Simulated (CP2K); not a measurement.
## TiClO: band structure with PBE

The system is TiClO.

```
Ti Cl O
1.0
     3.38000    0.00000    0.00000
     0.00000    3.79000    0.00000
     0.00000    0.00000    8.03000
Ti Cl O
2 2 2
Direct
  0.50000 0.00000 0.87800
  0.00000 0.50000 0.12200
  0.00000 0.00000 0.68000
  0.50000 0.50000 0.32000
  0.00000 0.00000 0.06500
  0.50000 0.50000 0.93500
```

- Program: CP2K 2026.2
- Task: band structure
- Functional: PBE
- Potentials or basis: POTENTIAL_UZH Ti GTH-PBE-q12, Cl GTH-PBE-q7, O GTH-PBE-q6; TZVP-MOLOPT-PBE-GTH basis
- Density cutoff: 8163 eV
- k mesh: 8 × 7 × 4
- Occupations: fermi-dirac, width 0.05 eV
- Spin: no spin polarisation
- SCF solver: diagonalisation with k points
- Quickstep method: GPW
- EPS_DEFAULT: 1.0E-9
- EPS_SCF: 1.0E-6
- MAX_SCF: 100
- SCF_GUESS: ATOMIC
- k points reduced by the point group: yes
- Mesh centred on Gamma: yes
- CHOLESKY: OFF
- EPS_EIGVAL: 1.0E-7
- MIXING METHOD: BROYDEN_MIXING
- MIXING ALPHA: 0.4
- NBUFFER: 8
- NGRIDS: 5
- Basis sets: Ti TZVP-MOLOPT-PBE-GTH-q12, Cl TZVP-MOLOPT-PBE-GTH-q7, O TZVP-MOLOPT-PBE-GTH-q6
- Potentials: Ti GTH-PBE-q12 of POTENTIAL_UZH, Cl GTH-PBE-q7 of POTENTIAL_UZH, O GTH-PBE-q6 of POTENTIAL_UZH
- ADDED_MOS: [24]
- Points a segment of the path (NPOINTS): 8
- Bands added on the path: 4
- REL_CUTOFF (Ry): 60 Ry
- MIXING BETA (1/bohr): 1.5 1/bohr
- CUTOFF of the grids: 600 Ry

```
Pressure               : 2.6 GPa
Largest force          : 1.636 eV/Å
Band gap on the k mesh : none (metal or under the smearing width)
Mulliken charges       : Ti +1.07; Cl -0.23; O -0.84 e
Hirshfeld charges      : Ti +0.35; Cl -0.06; O -0.30 e
```

Forces in eV/Å, atoms in the order of the input:
```
Ti   0.000  0.000  1.636
Ti   0.000  0.000 -1.636
Cl   0.000  0.000 -1.380
Cl   0.000  0.000  1.380
O    0.000  0.000 -0.185
O    0.000  0.000  0.185
```

Stress tensor (GPa, compression positive):
```
-0.27  0.00  0.00
 0.00  1.70  0.00
 0.00  0.00  6.43
```

Levels at the corners of the path, in eV from the Fermi level:
| point | band 23 | band 24 | band 25 | band 26 | band 27 | band 28 |
| --- | --- | --- | --- | --- | --- | --- |
| Γ | -4.20 | -3.82 | -0.56 | -0.39 | -0.15 | 0.44 |
| X | -4.23 | -4.23 | 0.07 | 0.07 | 0.63 | 0.63 |
| S | -4.62 | -4.62 | 0.36 | 0.36 | 0.68 | 0.68 |
| Y | -4.44 | -4.44 | -0.51 | -0.51 | 0.98 | 0.98 |
| Γ | -4.20 | -3.82 | -0.56 | -0.39 | -0.15 | 0.44 |
| Z | -4.39 | -3.85 | -0.54 | -0.39 | -0.17 | 0.44 |
| U | -4.23 | -4.23 | 0.08 | 0.08 | 0.64 | 0.64 |
| R | -4.52 | -4.52 | 0.34 | 0.34 | 0.68 | 0.68 |
| T | -4.03 | -4.03 | -0.50 | -0.50 | 0.97 | 0.97 |
| Z | -4.39 | -3.85 | -0.54 | -0.39 | -0.17 | 0.44 |
| Y | -4.44 | -4.44 | -0.51 | -0.51 | 0.98 | 0.98 |
| T | -4.03 | -4.03 | -0.50 | -0.50 | 0.97 | 0.97 |
| U | -4.23 | -4.23 | 0.08 | 0.08 | 0.64 | 0.64 |
| X | -4.23 | -4.23 | 0.07 | 0.07 | 0.63 | 0.63 |
| S | -4.62 | -4.62 | 0.36 | 0.36 | 0.68 | 0.68 |
| R | -4.52 | -4.52 | 0.34 | 0.34 | 0.68 | 0.68 |

It took 52 s on 2 threads of Arm Neoverse V2, with other jobs on the host, peak memory 0.59 GiB.


Caveat: Mulliken charges move with the basis; the cell's inner coordinates are idealised or old, which leaves forces on the atoms; this functional lacks dispersion, which binds the layers, so the pressure and a relaxed spacing across them are unreliable; the basis of atomic orbitals isn't converged, which shifts pressures, moduli and gaps; semilocal functionals often make such compounds metallic where correlation or magnetic order opens a gap, which also shifts bond lengths.
